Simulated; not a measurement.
# SnH₃O− (SMILES [O-][SnH3]): one structure at several levels

The atoms stand at a structure displaced at random from a GFN2-xTB minimum. How far do the functionals agree with CCSD(T) there?

Computed with an electronic-structure code, Gaussian basis. Level: single points in def2-TZVPPD.

Cores are frozen in the correlated methods. Filled d shells of the heavier atoms are correlated. Core potentials replace the inner electrons past krypton, and spin-orbit coupling is left out.

## 1. The starting structure

5 atoms, charge -1, spin multiplicity 1.

Atoms are counted from 1 here; the program's logs count them from 0.

Bond lengths: O1–Sn2 1.772 Å, Sn2–H3 1.714 Å, Sn2–H4 1.826 Å, Sn2–H5 1.773 Å. Angles: O1–Sn2–H3 119.2°, O1–Sn2–H4 116.7°, O1–Sn2–H5 117.1°, H3–Sn2–H4 101.4°, H3–Sn2–H5 100.9°, H4–Sn2–H5 98.0°.

Geometry (Å):

```xyz
5

O    -0.7031    0.1550    1.7485
Sn   -0.0630   -0.0136    0.1049
H    -0.9931    0.5552   -1.2176
H     0.3514   -1.7049   -0.4451
H     1.5024    0.7466   -0.2350
```

## 2. CCSD(T)/def2-TZVPPD

File run/in.yaml:

```yaml
crystal:
  periodic: [false, false, false]
  atoms:
    - {symbol: O, position_ang: [-0.703100, 0.155000, 1.748500]}
    - {symbol: Sn, position_ang: [-0.063000, -0.013600, 0.104900]}
    - {symbol: H, position_ang: [-0.993100, 0.555200, -1.217600]}
    - {symbol: H, position_ang: [0.351400, -1.704900, -0.445100]}
    - {symbol: H, position_ang: [1.502400, 0.746600, -0.235000]}
basis:
  gaussian: {orbitals: "def2-TZVPPD.json"}
total_charge: -1
correlation: {method: ccsd_t}
output: {forces: true}
```

The basis file named in the input lies beside it (Basis Set Exchange, JSON).

No record of the launch command was kept for these runs.

Log (excerpt; [...] marks lines left out):

```text
Functional definition: HF
  name "HF"
  cite "Fock, Z. Phys. 61, 126 (1930) doi:10.1007/BF01340294"
  parent pbe
[...]
1012 factors; integrals over basis functions are off by at most 9.2e-4 eV
[...]
mean field -7889.75155267 eV, -289.9430216948 hartree, gradient 1.7e-6 eV, S^2 0.000000; 0 other end points of the search recorded, 0 dependent functions left out
5 core orbitals not correlated: weight in the atoms' cores, before any rotation towards them, 1.000 or more for the frozen orbitals, at most 0.000 for the correlated occupied ones
reference -7889.75155267 eV, -289.9430216948 hartree; 12, 12 occupied and 130, 130 virtual orbitals, 1012 factors
second order -16.61329277 eV of doubles, -0.00000000 eV of singles
cycle   1  -15.98175657 eV  change    6.3e-1 eV  update   1.4e-1
[...]
cycle  13  -16.64162567 eV  change   -6.4e-6 eV  update   3.6e-6
perturbative correction -0.61407603 eV, -0.0225668780 hartree
[...]
working
Total energy: -7907.00725437 eV, -290.5771570360 hartree
Atom 0 at    -0.703100     0.155000     1.748500 Å, force    -1.684958     0.453454     4.156461 eV/Å
Atom 1 at    -0.063000    -0.013600     0.104900 Å, force     2.365643    -1.142865    -4.092738 eV/Å
Atom 2 at    -0.993100     0.555200    -1.217600 Å, force    -0.325865     0.156855    -0.323666 eV/Å
Atom 3 at     0.351400    -1.704900    -0.445100 Å, force    -0.219915     0.519170     0.190301 eV/Å
Atom 4 at     1.502400     0.746600    -0.235000 Å, force    -0.134904     0.013386     0.069642 eV/Å
Dipole moment:     0.157082     0.010249    -0.603078 e Å
```

It took 78 s on 4 threads, shared host; peak memory 1.9 GiB.

## 3. PBE0-D4/def2-TZVPPD

Edit run/in.yaml of step 2 so:

```diff
@@ -11,3 +11,3 @@
 total_charge: -1
-correlation: {method: ccsd_t}
-output: {forces: true}
+hamiltonian: {xc: pbe0, dispersion: d4}
+output: {forces: true, orbitals: {seedname: orbitals}}
```

The log in run was not kept; the run's report gives a total energy of -7925.756811 eV.

Wall time 1.1 s (4 threads, shared host); peak memory 0.24 GiB.

## 4. wB97M-V/def2-TZVPPD

Edit run/in.yaml of step 3 so:

```diff
@@ -11,3 +11,3 @@
 total_charge: -1
-hamiltonian: {xc: pbe0, dispersion: d4}
-output: {forces: true, orbitals: {seedname: orbitals}}
+hamiltonian: {xc: {name: wB97M-V}}
+output: {forces: true}
```

Log (excerpt; [...] marks lines left out):

```text
Functional definition: wB97M-V
  name "wB97M-V"
  cite "Mardirossian & Head-Gordon, J. Chem. Phys. 144, 214110 (2016) doi:10.1063/1.4952647"
  cite "Becke, J. Chem. Phys. 107, 8554 (1997) doi:10.1063/1.475007"
  cite "Vydrov & Van Voorhis, J. Chem. Phys. 133, 244103 (2010) doi:10.1063/1.3521275"
  # Of w^i u^j: cxij and so on, Table III.
[...]
  gx(w, u) = 1 - cx + cx01*u + cx10*w
  gss(w, u) = css00 + css04*u^4 + css10*w + css20*w^2 + css43*w^4*u^3
  gos(w, u) = cos00 + cos10*w + (cos20 + cos21*u)*w^2 + (cos60 + cos61*u)*w^6
[...]
      + integral(e_c_pw_mod_opposite_spin*gos(b97_w_opposite, b97_u_opposite)) + vv10(b, c)
803 factors; their error is unknown
250 factors; integrals over basis functions are off by at most 2.1e-5 eV
[...]
mean field -7925.65255818 eV, -291.2623593130 hartree, gradient 4.0e-5 eV, S^2 0.000000; 0 other end points of the search recorded, 0 dependent functions left out
[...]
reference -7925.65261571 eV, -291.2623614271 hartree; 17, 17 occupied and 130, 130 virtual orbitals, 803 factors
Total energy: -7925.65261571 eV, -291.2623614271 hartree
Atom 0 at    -0.703100     0.155000     1.748500 Å, force    -1.571530     0.421843     3.866307 eV/Å
Atom 1 at    -0.063000    -0.013600     0.104900 Å, force     2.241025    -1.108702    -3.784597 eV/Å
Atom 2 at    -0.993100     0.555200    -1.217600 Å, force    -0.361627     0.175574    -0.347718 eV/Å
Atom 3 at     0.351400    -1.704900    -0.445100 Å, force    -0.214119     0.475087     0.191210 eV/Å
Atom 4 at     1.502400     0.746600    -0.235000 Å, force    -0.093749     0.036198     0.074798 eV/Å
Dipole moment:     0.162030     0.011526    -0.623108 e Å
```

It took 3.6 s on 4 threads, shared host; peak memory 0.34 GiB.

## 5. r2SCAN-D4/def2-TZVPPD

Edit run/in.yaml of step 4 so:

```diff
@@ -11,3 +11,3 @@
 total_charge: -1
-hamiltonian: {xc: {name: wB97M-V}}
+hamiltonian: {xc: r2scan, dispersion: d4}
 output: {forces: true}
```

Log (excerpt; [...] marks lines left out):

```text
Functional definition: r2SCAN
  name "r2SCAN"
  cite "Furness, Kaplan, Ning, Perdew & Sun, J. Phys. Chem. Lett. 11, 8208 (2020) doi:10.1021/acs.jpclett.0c02405"
  cite "Furness, Kaplan, Ning, Perdew & Sun, J. Phys. Chem. Lett. 11, 9248 (2020) doi:10.1021/acs.jpclett.0c03077"
  parent r2scan
[...]
765 factors; their error is unknown
[...]
mean field -7929.05303359 eV, -291.3873244791 hartree, gradient 1.8e-5 eV, S^2 0.000000; 0 other end points of the search recorded, 0 dependent functions left out
[...]
reference -7929.05304937 eV, -291.3873250593 hartree; 17, 17 occupied and 130, 130 virtual orbitals, 765 factors
Total energy: -7929.07470531 eV, -291.3881209001 hartree
Atom 0 at    -0.703100     0.155000     1.748500 Å, force    -1.613692     0.433484     3.986064 eV/Å
Atom 1 at    -0.063000    -0.013600     0.104900 Å, force     2.188163    -1.086555    -3.719203 eV/Å
Atom 2 at    -0.993100     0.555200    -1.217600 Å, force    -0.426109     0.218419    -0.454164 eV/Å
Atom 3 at     0.351400    -1.704900    -0.445100 Å, force    -0.176680     0.342200     0.143639 eV/Å
Atom 4 at     1.502400     0.746600    -0.235000 Å, force     0.028318     0.092452     0.043664 eV/Å
Dipole moment:     0.138416     0.016038    -0.555928 e Å
```

It took 1.8 s on 4 threads, shared host; peak memory 0.17 GiB.

## 6. PBE-D4/def2-TZVPPD

Edit run/in.yaml of step 5 so:

```diff
@@ -11,3 +11,3 @@
 total_charge: -1
-hamiltonian: {xc: r2scan, dispersion: d4}
+hamiltonian: {xc: pbe, dispersion: d4}
 output: {forces: true}
```

The log in run was not kept; the run's report gives a total energy of -7925.662134 eV.

Run time: 0.85 s. Hardware: 4 threads, shared host; peak memory 0.15 GiB.

## 7. BHLYP-D4/def2-TZVPPD

Edit run/in.yaml of step 6 so:

```diff
@@ -11,3 +11,3 @@
 total_charge: -1
-hamiltonian: {xc: pbe, dispersion: d4}
+hamiltonian: {xc: {name: BHLYP}, dispersion: d4}
 output: {forces: true}
```

Log (excerpt; [...] marks lines left out):

```text
Functional definition: BHLYP
  name "BHLYP"
  cite "Becke, J. Chem. Phys. 98, 1372 (1993) doi:10.1063/1.464304"
  cite "Becke, Phys. Rev. A 38, 3098 (1988) doi:10.1103/PhysRevA.38.3098"
  cite "Lee, Yang & Parr, Phys. Rev. B 37, 785 (1988) doi:10.1103/PhysRevB.37.785"
[...]
926 factors; their error is unknown
[...]
mean field -7924.67262328 eV, -291.2263473694 hartree, gradient 3.4e-5 eV, S^2 0.000000; 0 other end points of the search recorded, 0 dependent functions left out
[...]
reference -7924.67279591 eV, -291.2263537134 hartree; 17, 17 occupied and 130, 130 virtual orbitals, 926 factors
Total energy: -7924.79614795 eV, -291.2308868173 hartree
Atom 0 at    -0.703100     0.155000     1.748500 Å, force    -1.451576     0.391253     3.549716 eV/Å
Atom 1 at    -0.063000    -0.013600     0.104900 Å, force     2.152655    -1.096181    -3.500321 eV/Å
Atom 2 at    -0.993100     0.555200    -1.217600 Å, force    -0.371705     0.178953    -0.340493 eV/Å
Atom 3 at     0.351400    -1.704900    -0.445100 Å, force    -0.225792     0.486097     0.204207 eV/Å
Atom 4 at     1.502400     0.746600    -0.235000 Å, force    -0.103581     0.039878     0.086891 eV/Å
Dipole moment:     0.168261     0.009507    -0.642341 e Å
```

It took 1.2 s on 4 threads, shared host; peak memory 0.27 GiB.

## 8. wB97X-V/def2-TZVPPD

Edit run/in.yaml of step 7 so:

```diff
@@ -11,3 +11,3 @@
 total_charge: -1
-hamiltonian: {xc: {name: BHLYP}, dispersion: d4}
+hamiltonian: {xc: {name: wB97X-V}}
 output: {forces: true}
```

The log in run was not kept; the run's report gives a total energy of -7926.633737 eV.

Run time: 3.2 s. Hardware: 4 threads, shared host; peak memory 0.33 GiB.

## 9. The levels compared

| method | RMS force component (eV/Å) | RMS error against CCSD(T) (eV/Å) | angle to CCSD(T) forces (°) |
| --- | --- | --- | --- |
| CCSD(T) | 1.724 | reference | reference |
| PBE0-D4 | 1.545 | 0.197 | 2.9 |
| wB97M-V | 1.608 | 0.120 | 1.0 |
| r2SCAN-D4 | 1.614 | 0.143 | 3.2 |
| PBE-D4 | 1.747 | 0.186 | 6.1 |
| BHLYP-D4 | 1.496 | 0.235 | 2.1 |
| wB97X-V | 1.567 | 0.164 | 1.7 |

What each level took, beside its miss in the forces (shared host):

| method | time | RMS force error (eV/Å) |
| --- | --- | --- |
| CCSD(T) | 78 s | 0 |
| PBE0-D4 | 1.1 s | 0.197 |
| wB97M-V | 3.6 s | 0.120 |
| r2SCAN-D4 | 1.8 s | 0.143 |
| PBE-D4 | 0.85 s | 0.186 |
| BHLYP-D4 | 1.2 s | 0.235 |
| wB97X-V | 3.2 s | 0.164 |

## 10. What came out

| quantity | value |
| --- | --- |
| RMS force component | 1.496 to 1.747 eV/Å over the methods |
| RMS force error | PBE0-D4 0.197, wB97M-V 0.120, r2SCAN-D4 0.143, PBE-D4 0.186, BHLYP-D4 0.235, wB97X-V 0.164 eV/Å |
| HOMO and LUMO, PBE0-D4 | -1.28 and 4.05 eV |
| T1 diagnostic | 0.019 |

What this shows: For forces wB97M-V does best and BHLYP-D4 worst. Frozen-core CCSD(T) forces in triple zeta carry basis errors of their own, and this is one geometry, so small gaps rank nothing.
